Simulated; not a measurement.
# CuPt6: one candidate of a structure search, part 3 of 3

The task: take a trial cell of CuPt6 to zero force and stress.

DFT PBE, scalar-relativistic, plane waves, PAW.

### 4 Full relaxation

The end of the coarse run is made exact in the group found at a tolerance of 0.06 Å and reduced to its primitive cell.

The input, input.yaml:

```yaml
crystal:
  lattice:
    - [6.1185242484, 0.0, 0.0]
    - [0.0, 6.1185242484, 0.0]
    - [0.0, 0.0, 6.1185242484]
  atoms:
    - { symbol: Cu, position: [0.0, 0.0, 0.0] }
    - { symbol: Pt, position: [0.8023594833, 0.5, 0.5] }
    - { symbol: Pt, position: [0.1976405167, 0.5, 0.5] }
    - { symbol: Pt, position: [0.5, 0.5, 0.8023594833] }
    - { symbol: Pt, position: [0.5, 0.5, 0.1976405167] }
    - { symbol: Pt, position: [0.5, 0.1976405167, 0.5] }
    - { symbol: Pt, position: [0.5, 0.8023594833, 0.5] }
basis:
  ecutwfc: 420
kpoints:
  mp_grid: { grid: [6, 6, 6] }
hamiltonian:
  xc: pbe
scf:
  occupations: { method: gaussian, width: 0.1 }
output:
  forces: true
  stress: true
  eigenvalues: true
relax:
  adjacent_minimum: "off"
  f_tol: 0.01
  max_steps: 80
  cell: { stress_tol: 0.05 }
```

Run with:

```console
dft run input.yaml --threads 1 --pin off --max-ram 2560MiB --backend cpu --events-out ev --progress --plain --runs-dir out
```

Log:

```text
Warning: RAYON_NUM_THREADS=1 ignored (pool sized by the plan → 1); use --threads N
Engine: dft, x86_64-unknown-linux-gnu
Pseudopotentials: kind: paw
Pseudopotential: Cu, paw, valence charge 19, recommended cutoff 420 eV (normal), Cu.paw
Pseudopotential: Pt, paw, valence charge 18, recommended cutoff 420 eV (normal), Pt.paw
Functional definition: PBE
  parameter kappa = 0.804
  parameter beta = 0.06672455060314922
  exchange = pbe_x(kappa = kappa, mu = beta*pi^2/3)
  correlation = pbe_c(beta = beta)
Crystal: 7 atoms, lattice volume = 229.055 Å³
Basis set: ecut = 420 eV, 4457 PW (Γ), exchange–correlation on 90×90×90 points (8 copies of the dense FFT grid, shifted against one another)
Bands: 77, of which v1, the nominal top of the filled ones, is band 64 counted from 1 (63 counted from 0)
Symmetry: 48 space group operations
Space group: Pm-3m (ITA 221), of the structure as read, at distance tolerance 6.1e-5 Å
k-points: 20 of 216
Non-local potential: Cu, projectors of the file, l = 0: 3, l = 1: 2, l = 2: 3, l = 3: 1
Non-local potential: Pt, projectors of the file, l = 0: 3, l = 1: 2, l = 2: 2, l = 3: 1
PAW form: soft (Blöchl's): semilocal exchange-correlation on the pseudo side does not see the compensation charge
PAW one-centre angular grid: Cu, 590 points (default); XC on 64 Gauss nodes
PAW one-centre angular grid: Pt, 590 points (default); XC on 64 Gauss nodes
Initial density: superposition of atomic densities (neutral atoms: chi_scale 0, normalization atom), corrected by the library's trained network
Initial wavefunctions: pseudopotential atomic-orbital guess
Functional: x = pbe(κ = 0.804, μ = 0.2195149727645171), c = pbe(β = 0.06672455060314922)
SCF iter   1: F=—  HF=-81753.489128 eV  |F-HF|=—  |Δ(HF+E_count)|=         —  Δρ=1.39e-2  dr2=8.68e-1  ethr=1.77e-3  ⟨swp⟩=5.7  Hψ=5557  notcnv=0  defer=12
preconditioner: auto → LDOS  [metal: Δε(μ)=0.018 eV  Ē_g=5.946 eV  σ=0.100 eV  W_gap=0.10  n_scr=56 (ndim 8)  ℏωp=20.7 eV  f_vac=0.317  D(μ)=8.84/eV (n_scr^D=80)  β→1.0]
SCF iter   2: F=—  HF=-81754.242942 eV  |F-HF|=—  |Δ(HF+E_count)|=   7.54e-1  Δρ=2.86e-2  dr2=8.56e0  ethr=6.84e-4  ⟨swp⟩=2.5  Hψ=2660  notcnv=0  defer=121  recentre
SCF iter   3: F=—  HF=-81753.356401 eV  |F-HF|=—  |Δ(HF+E_count)|=   8.87e-1  Δρ=6.71e-3  dr2=2.67e-1  ethr=6.84e-4  ⟨swp⟩=2.3  Hψ=2607  notcnv=0  defer=82
SCF iter   4: F=—  HF=-81753.324855 eV  |F-HF|=—  |Δ(HF+E_count)|=   3.15e-2  Δρ=4.32e-3  dr2=4.86e-2  ethr=2.10e-4  ⟨swp⟩=2.1  Hψ=1968  notcnv=0  defer=94
SCF iter   5: F=—  HF=-81753.315720 eV  |F-HF|=—  |Δ(HF+E_count)|=   9.13e-3  Δρ=1.02e-3  dr2=1.44e-3  ethr=3.83e-5  ⟨swp⟩=2.0  Hψ=2625  notcnv=0  defer=94
SCF iter   6: F=—  HF=-81753.315994 eV  |F-HF|=—  |Δ(HF+E_count)|=   2.74e-4  Δρ=2.48e-4  dr2=1.42e-4  ethr=1.14e-6  ⟨swp⟩=2.0  Hψ=2121  notcnv=0  defer=88
SCF iter   7: F=—  HF=-81753.316067 eV  |F-HF|=—  |Δ(HF+E_count)|=   7.35e-5  Δρ=7.93e-5  dr2=5.17e-5  ethr=1.11e-7  ⟨swp⟩=2.0  Hψ=2030  notcnv=0  defer=88
SCF iter   8: F=—  HF=-81753.315884 eV  |F-HF|=—  |Δ(HF+E_count)|=   1.83e-4  Δρ=1.99e-5  dr2=1.28e-6  ethr=4.07e-8  ⟨swp⟩=1.5  Hψ=1462  notcnv=0  defer=88
SCF iter   9: F=—  HF=-81753.315884 eV  |F-HF|=—  |Δ(HF+E_count)|=   1.32e-7  Δρ=7.86e-6  dr2=3.54e-7  ethr=1.01e-9  ⟨swp⟩=2.0  Hψ=2129  notcnv=0  defer=88
SCF iter  10: F=-81753.315884 eV  HF=-81753.315884 eV  |F-HF|=2.40e-9  |Δ(HF+E_count)|=   2.28e-8  Δρ=1.45e-6  dr2=3.26e-9  ethr=7.87e-11  ⟨swp⟩=9.6  Hψ=5664  notcnv=0
SCF 1 converged in 10 iterations: F = -81753.315884 eV  dr2 = 3.26e-9
relax step   1: F+E_penalty+E_count = -81753.31588407 eV  Δ(F+E_penalty+E_count) = +0.000e0 eV  max|allowed force component| = 5.840e-2 eV/Å  Δτ_max = 0.0000 Å  P = -0.204 GPa  Ω = 229.055 Å³  (10 SCF iters, dr2 threshold 1.00e-7 eV, accepted)
Crystal: 7 atoms, lattice volume = 228.147 Å³
Initial density: handed on by an earlier stage of this run
Initial wavefunctions: those handed on with the density
iter 1 solved again at ethr=4.43e-7 eV; its pass at ethr=3.10e-3 eV (dr2=5.63e-4 eV) is discarded
SCF iter   1: F=—  HF=-81753.317108 eV  |F-HF|=—  |Δ(HF+E_count)|=         —  Δρ=5.21e-4  dr2=6.94e-4  ethr=4.43e-7  ⟨swp⟩=3.0  Hψ=5917  notcnv=0
preconditioner: auto → LDOS  [metal: Δε(μ)=0.020 eV  Ē_g=5.951 eV  σ=0.100 eV  W_gap=0.11  n_scr=56 (ndim 8)  ℏωp=20.7 eV  f_vac=0.329  D(μ)=10.25/eV (n_scr^D=80)  β→1.0]
SCF iter   2: F=—  HF=-81753.317129 eV  |F-HF|=—  |Δ(HF+E_count)|=   2.10e-5  Δρ=5.20e-4  dr2=7.48e-4  ethr=4.43e-7  ⟨swp⟩=3.0  Hψ=3194  notcnv=0
SCF iter   3: F=—  HF=-81753.317022 eV  |F-HF|=—  |Δ(HF+E_count)|=   1.06e-4  Δρ=1.90e-4  dr2=4.85e-5  ethr=4.43e-7  ⟨swp⟩=2.0  Hψ=2766  notcnv=0
SCF iter   4: F=—  HF=-81753.316833 eV  |F-HF|=—  |Δ(HF+E_count)|=   1.90e-4  Δρ=4.37e-5  dr2=2.22e-6  ethr=3.82e-8  ⟨swp⟩=2.0  Hψ=2766  notcnv=0
SCF iter   5: F=—  HF=-81753.316833 eV  |F-HF|=—  |Δ(HF+E_count)|=   8.27e-8  Δρ=1.26e-5  dr2=3.58e-7  ethr=1.75e-9  ⟨swp⟩=2.4  Hψ=2348  notcnv=0
SCF iter   6: F=-81753.316833 eV  HF=-81753.316833 eV  |F-HF|=2.37e-8  |Δ(HF+E_count)|=   4.11e-8  Δρ=4.43e-6  dr2=5.22e-8  ethr=1.68e-10  ⟨swp⟩=4.6  Hψ=5494  notcnv=0
SCF 2 converged in 6 iterations: F = -81753.316833 eV  dr2 = 5.22e-8
relax step   2: F+E_penalty+E_count = -81753.31683294 eV  Δ(F+E_penalty+E_count) = -9.489e-4 eV  max|allowed force component| = 2.618e-2 eV/Å  Δτ_max = 0.0020 Å  P = +0.031 GPa  Ω = 228.147 Å³  energy of the carried Pulay correction = +2.553e-4 eV  (6 SCF iters, dr2 threshold 2.13e-7 eV, accepted)
Crystal: 7 atoms, lattice volume = 228.273 Å³
iter 1 solved again at ethr=1.44e-8 eV; its pass at ethr=3.10e-3 eV (dr2=1.83e-5 eV) is discarded
SCF iter   1: F=—  HF=-81753.316837 eV  |F-HF|=—  |Δ(HF+E_count)|=         —  Δρ=1.38e-4  dr2=1.95e-5  ethr=1.44e-8  ⟨swp⟩=2.1  Hψ=5735  notcnv=0
preconditioner: auto → LDOS  [metal: Δε(μ)=0.022 eV  Ē_g=5.951 eV  σ=0.100 eV  W_gap=0.12  n_scr=56 (ndim 8)  ℏωp=20.7 eV  f_vac=0.329  D(μ)=10.17/eV (n_scr^D=80)  β→1.0]
SCF iter   2: F=—  HF=-81753.316859 eV  |F-HF|=—  |Δ(HF+E_count)|=   2.18e-5  Δρ=1.03e-4  dr2=2.70e-5  ethr=1.44e-8  ⟨swp⟩=2.0  Hψ=2791  notcnv=0
SCF iter   3: F=—  HF=-81753.316855 eV  |F-HF|=—  |Δ(HF+E_count)|=   4.01e-6  Δρ=5.73e-5  dr2=5.61e-6  ethr=1.44e-8  ⟨swp⟩=2.0  Hψ=2796  notcnv=0
SCF iter   4: F=—  HF=-81753.316853 eV  |F-HF|=—  |Δ(HF+E_count)|=   1.37e-6  Δρ=1.21e-5  dr2=2.32e-7  ethr=4.41e-9  ⟨swp⟩=2.0  Hψ=2763  notcnv=0
SCF iter   5: F=-81753.316853 eV  HF=-81753.316853 eV  |F-HF|=1.41e-8  |Δ(HF+E_count)|=   5.86e-8  Δρ=2.45e-6  dr2=1.68e-8  ethr=3.37e-11  ⟨swp⟩=2.4  Hψ=5561  notcnv=0
SCF 3 converged in 5 iterations: F = -81753.316853 eV  dr2 = 1.68e-8
relax step   3: F+E_penalty+E_count = -81753.31685326 eV  Δ(F+E_penalty+E_count) = -2.032e-5 eV  max|allowed force component| = 3.847e-3 eV/Å  Δτ_max = 0.0006 Å  P = +0.007 GPa  Ω = 228.273 Å³  energy of the carried Pulay correction = +2.199e-4 eV  (5 SCF iters, dr2 threshold 4.28e-8 eV, accepted)
Initial wavefunctions: pseudopotential atomic-orbital guess (no wavefunctions were taken with the density)
iter 1 solved again at ethr=2.53e-7 eV; its pass at ethr=3.10e-3 eV (dr2=3.21e-4 eV) is discarded
SCF iter   1: F=—  HF=-81753.316778 eV  |F-HF|=—  |Δ(HF+E_count)|=         —  Δρ=9.06e-6  dr2=4.62e-8  ethr=2.53e-7  ⟨swp⟩=3.0  Hψ=9787  notcnv=0
eigensolver tolerance schedule: the retry pair's looser diagonalisation over-reported the residual by 6960.80 of it (diagonalisation noise at 1.32 of the residual, at the tolerance the schedule requests for it); recorded, not acted on — ethr = c·dr2/N_el stays at c = 1.0e-1
preconditioner: auto → LDOS  [metal: Δε(μ)=0.022 eV  Ē_g=5.950 eV  σ=0.100 eV  W_gap=0.12  n_scr=56 (ndim 8)  ℏωp=20.7 eV  f_vac=0.329  D(μ)=10.18/eV (n_scr^D=80)  β→1.0]
SCF iter   2: F=—  HF=-81753.316613 eV  |F-HF|=—  |Δ(HF+E_count)|=   1.64e-4  Δρ=1.14e-5  dr2=2.36e-7  ethr=3.64e-11  ⟨swp⟩=3.0  Hψ=3358  notcnv=0
SCF iter   3: F=—  HF=-81753.316613 eV  |F-HF|=—  |Δ(HF+E_count)|=   4.03e-8  Δρ=8.16e-6  dr2=1.10e-7  ethr=3.64e-11  ⟨swp⟩=3.0  Hψ=2903  notcnv=0
SCF iter   4: F=—  HF=-81753.316613 eV  |F-HF|=—  |Δ(HF+E_count)|=   2.33e-8  Δρ=2.03e-6  dr2=1.28e-8  ethr=3.64e-11  ⟨swp⟩=2.0  Hψ=2766  notcnv=0
SCF iter   5: F=—  HF=-81753.316613 eV  |F-HF|=—  |Δ(HF+E_count)|=   2.88e-9  Δρ=5.66e-7  dr2=7.03e-10  ethr=1.01e-11  ⟨swp⟩=2.0  Hψ=2159  notcnv=0
SCF iter   6: F=-81753.316613 eV  HF=-81753.316613 eV  |F-HF|=0.00e0  |Δ(HF+E_count)|=  1.60e-10  Δρ=1.20e-7  dr2=3.62e-11  ethr=1.00e-12  ⟨swp⟩=3.0  Hψ=5624  notcnv=0
SCF 4 converged in 6 iterations: F = -81753.316613 eV  dr2 = 3.62e-11
relax step   4: F+E_penalty+E_count = -81753.31661339 eV  Δ(F+E_penalty+E_count) = +2.399e-4 eV  max|allowed force component| = 3.855e-3 eV/Å  Δτ_max = 0.0000 Å  P = +0.008 GPa  Ω = 228.273 Å³  stress off target by 8.11e-3 GPa  SCF on the basis re-selected at this cell (its energy is not comparable with the rows above)  (6 SCF iters)
basis re-selected at this cell: Δ(F+E_penalty+E_count) = +2.399e-4 eV, ΔP = +0.001 GPa vs the last step (what re-selecting the basis moved, of the pressure what is left beyond the Pulay correction that the steps carried, after the strain that the cell walked since its last selection, with what the two solves' SCF thresholds leave and, on support functions, any second-order correction that the steps lacked; it is no measure of the basis error at this ecutwfc). This SCF's stress stands 8.11e-3 GPa from its target on what of the cell is left free (relax.cell.stress_tol is 5.00e-2 GPa) and its largest allowed force component is 3.85e-3 eV/Å (relax.f_tol is 1.00e-2 eV/Å): within both
SCF converged after 6 iterations
Free energy (F): -81753.316613 eV
Harris-Foulkes:  -81753.316613 eV  (|F-HF|=0.00e0)
Internal energy: -81753.265724 eV  (E = F + TS)
E sigma→0 (E₀):  -81753.291169 eV
Entropy (-TS):   -0.050889 eV (-7.270 meV/atom)
Fermi energy:    7.288705 eV
--- Per-component energies (eV) ---
  E_band       = -2952.855185
  E_kinetic    = 4120.716962
  E_local      = -26327.047438  (includes V_loc(G=0)·N_el)
  E_nonlocal   = 1621.134357
  E_hartree    = 10890.906904
  E_xc         = -1645.283003
  E_vxc        = -1911.281010  (∫ρ·V_xc dr)
  E_paw        = -58415.852191  (= ΣΔE_a)
  E_vpaw       = -2238.193212  (= ΣTr[D̂ρ^β])
  E_aug_tail   = 0.001471  (compensation charges beyond the density's cutoff)
  E_ewald      = -11997.842787
  E_smearing   = -0.050889  (= −TS)
  E_closure    = 0.000000  (closes the sum)
  Σ components = -81753.316613   (vs F -81753.316613, Δ=0.00e0)
--- Forces (eV/Å), atoms counted from 1 ---
  atom   1  Cu     0.00000000     0.00000000    -0.00000000
  atom   2  Pt     0.00385497     0.00000000     0.00000000
  atom   3  Pt    -0.00385497    -0.00000000     0.00000000
  atom   4  Pt    -0.00000000    -0.00000000     0.00385497
  atom   5  Pt     0.00000000     0.00000000    -0.00385497
  atom   6  Pt    -0.00000000    -0.00385497     0.00000000
  atom   7  Pt     0.00000000     0.00385497    -0.00000000
  max |Σ_I F_I| component: 1.34e-17 eV/Å
--- Stress (GPa, compression-positive) ---
        0.008109       0.000000       0.000000
        0.000000       0.008109       0.000000
        0.000000       0.000000       0.008109
  P = ⅓ Tr σ = 0.0081 GPa (0.081 kbar)
--- Band table (eV; the first three rows and the last of 20) ---
  k-point 0: bands = ["-103.3795", "-90.8409", "-90.8023", "-90.8023", "-90.7769", "-90.7769", "-90.7769", "-60.8299", "-60.8299", "-60.8299", "-45.8770", "-45.5005", "-45.5005", "-45.1910", "-45.1910", "-45.1910", "-44.9525", "-44.9525", "-44.9525", "-44.8573", "-44.8573", "-44.8573", "-44.8254", "-44.8254", "-44.8254", "-44.6999", "-44.6999", "-44.6999", "-1.1436", "2.0507", "2.0507", "2.0507", "2.5295", "3.2174", "3.2174", "3.2174", "3.3460", "3.3460", "3.5867", "3.5867", "3.7613", "3.7613", "3.7613", "3.7654", "5.4929", "5.4929", "5.4929", "5.5431", "5.5431", "5.5431", "5.6699", "5.6699", "5.6699", "6.2674", "6.2674", "6.2920", "6.2920", "6.2920", "6.5015", "6.5015", "6.9661", "7.2304", "8.0638", "8.0638", "8.1637", "8.1637", "8.1637", "8.3550", "8.3550", "8.3550", "9.9156", "12.7288", "12.7288", "12.7288", "13.4638", "13.4638", "13.4638"]
  k-point 1: bands = ["-103.3795", "-90.8395", "-90.8054", "-90.8023", "-90.7769", "-90.7769", "-90.7751", "-60.8299", "-60.8299", "-60.8299", "-45.8631", "-45.5374", "-45.5005", "-45.1899", "-45.1899", "-45.1583", "-44.9612", "-44.9612", "-44.9525", "-44.8573", "-44.8514", "-44.8514", "-44.8351", "-44.8191", "-44.8191", "-44.7045", "-44.7045", "-44.6999", "-1.0416", "1.8416", "2.0959", "2.0959", "2.5955", "3.0264", "3.0264", "3.2312", "3.3609", "3.4313", "3.5835", "3.6079", "3.7270", "3.7637", "3.9567", "3.9567", "5.3313", "5.3313", "5.3911", "5.5606", "5.5656", "5.5656", "5.5709", "5.8438", "5.8438", "6.2726", "6.2727", "6.2906", "6.2906", "6.2909", "6.4484", "6.5013", "6.9035", "7.0182", "7.6615", "7.6615", "7.7328", "8.0810", "8.1638", "8.8821", "8.8821", "9.0014", "10.0716", "12.2746", "12.2746", "12.9125", "13.3568", "13.3568", "13.4890"]
  k-point 2: bands = ["-103.3796", "-90.8362", "-90.8116", "-90.8023", "-90.7769", "-90.7769", "-90.7723", "-60.8299", "-60.8299", "-60.8299", "-45.8270", "-45.6092", "-45.5005", "-45.1875", "-45.1875", "-45.0991", "-44.9755", "-44.9755", "-44.9525", "-44.8587", "-44.8573", "-44.8458", "-44.8458", "-44.8011", "-44.8011", "-44.7162", "-44.7162", "-44.6999", "-0.7963", "1.4220", "2.2274", "2.2274", "2.7246", "2.7246", "2.7479", "3.2649", "3.3843", "3.5345", "3.6061", "3.6478", "3.6509", "3.7856", "4.2513", "4.2513", "5.0262", "5.1403", "5.1403", "5.3490", "5.5720", "5.5720", "5.7612", "6.1340", "6.1340", "6.2740", "6.2799", "6.2817", "6.2917", "6.2917", "6.3189", "6.5011", "6.5020", "7.1052", "7.1269", "7.1269", "7.7823", "8.1179", "8.1638", "8.8886", "9.5049", "9.5049", "11.1334", "11.4154", "11.4154", "12.9819", "13.4374", "13.4668", "13.4668"]
  k-point 19: bands = ["-103.3795", "-90.8151", "-90.8151", "-90.8151", "-90.8028", "-90.7640", "-90.7640", "-60.8299", "-60.8299", "-60.8299", "-45.6496", "-45.6496", "-45.6496", "-45.3797", "-45.0053", "-45.0053", "-45.0053", "-44.9860", "-44.9860", "-44.8224", "-44.8224", "-44.8224", "-44.8036", "-44.8036", "-44.8036", "-44.7542", "-44.7542", "-44.7542", "1.1693", "1.5902", "1.5902", "1.5902", "2.0396", "2.0396", "2.0396", "3.2961", "3.5611", "3.8607", "3.8607", "3.8607", "4.0781", "4.0781", "4.3265", "4.3265", "4.3265", "5.1214", "5.1214", "5.1214", "5.4447", "5.4447", "5.4447", "5.9737", "5.9737", "6.2000", "6.2000", "6.2000", "6.2947", "6.2947", "6.7479", "6.7479", "6.7479", "7.3656", "7.3656", "7.3656", "7.4366", "7.4856", "7.5791", "7.5791", "8.9493", "8.9493", "8.9493", "14.2288", "14.2288", "14.2288", "14.6881", "14.6881", "14.6881"]
--- Relaxed structure (3 steps of the walk, 3 accepted, 1 SCFs on fresh bases) ---
  F+E_penalty+E_count = -81753.31661339 eV   max|allowed force component| = 3.855e-3 eV/Å   (the final SCF, on the basis selected at the relaxed cell)
  cell:  # Å, volume = 228.2728 Å³
    - [6.1115502201575085, -7.222237291452134e-35, 6.419766481290786e-35]
    - [-7.222237291452134e-35, 6.1115502201575085, 0.0]
    - [6.419766481290786e-35, 0.0, 6.1115502201575085]
  atoms:
    - { symbol: Cu, position: [-7.594283442512551e-21, -2.025142251336691e-20, 1.265713907085432e-20] }
    - { symbol: Pt, position: [0.8025925487010498, 0.5, 0.5] }
    - { symbol: Pt, position: [0.1974074512989501, 0.5, 0.5] }
    - { symbol: Pt, position: [0.5, 0.5, 0.8025925487010498] }
    - { symbol: Pt, position: [0.5, 0.5, 0.1974074512989501] }
    - { symbol: Pt, position: [0.5, 0.1974074512989501, 0.5] }
    - { symbol: Pt, position: [0.5, 0.8025925487010498, 0.5] }
```

Run time: 90 s. Hardware: 1 thread of Intel Xeon Platinum 8259CL at 2.50GHz (Skylake/Cascade Lake), shared host; peak memory 0.69 GiB.

Relaxation path:

```
step  energy from step 1 (eV/cell)  largest force component (eV/Å)  pressure (GPa)  volume (Å³)
   1                        0.0000                          0.0584           -0.20       229.06
   2                       -0.0009                          0.0262            0.03       228.15
   3                       -0.0010                          0.0038            0.01       228.27
   4                       -0.0007                          0.0039            0.01       228.27
```

Step 1 is the start. Step 4 repeats the geometry before it on a plane-wave basis chosen anew for that cell, so its energy need not be comparable with the rows above.

|  | before | after | change |
| --- | --- | --- | --- |
| a (Å) | 6.119 | 6.112 | -0.1 % |
| b (Å) | 6.119 | 6.112 | -0.1 % |
| c (Å) | 6.119 | 6.112 | -0.1 % |
| volume (Å³/atom) | 32.72 | 32.61 | -0.3 % |
| shortest distance (Å) | 2.419 | 2.413 | -0.2 % |
| space group (0.01 Å) | Pm-3m | Pm-3m | same |

The run keeps the 48 symmetry operations of the start, so it could not have lowered the symmetry.

### 5 Summary of results

This closing draws on all 3 parts. Changes of volume or cell count from the first structure of part 1.

| quantity | value |
| --- | --- |
| symmetry at the end (tolerance 0.05 Å) | space group Pm-3m (No. 221) |
| conventional cell | a = 6.112 Å, b = 6.112 Å, c = 6.112 Å, α = 90.00°, β = 90.00°, γ = 90.00° |
| volume | 32.61 Å³/atom |
| energy over the elements | +1.43 eV/atom |
| gap on the mesh | none (metal) |

The space group Pm-3m (No. 221) is kept, and the volume per atom grows by 123.1 % from the first guess. With a positive formation energy it can't be a ground state. No finished test with a distortion of lower symmetry is shown, so the end may be a saddle point. Spin-orbit coupling is left out for Pt. Where forces pass 15 eV/Å atoms stand far too close, the PAW spheres overlap strongly and those numbers are rough.
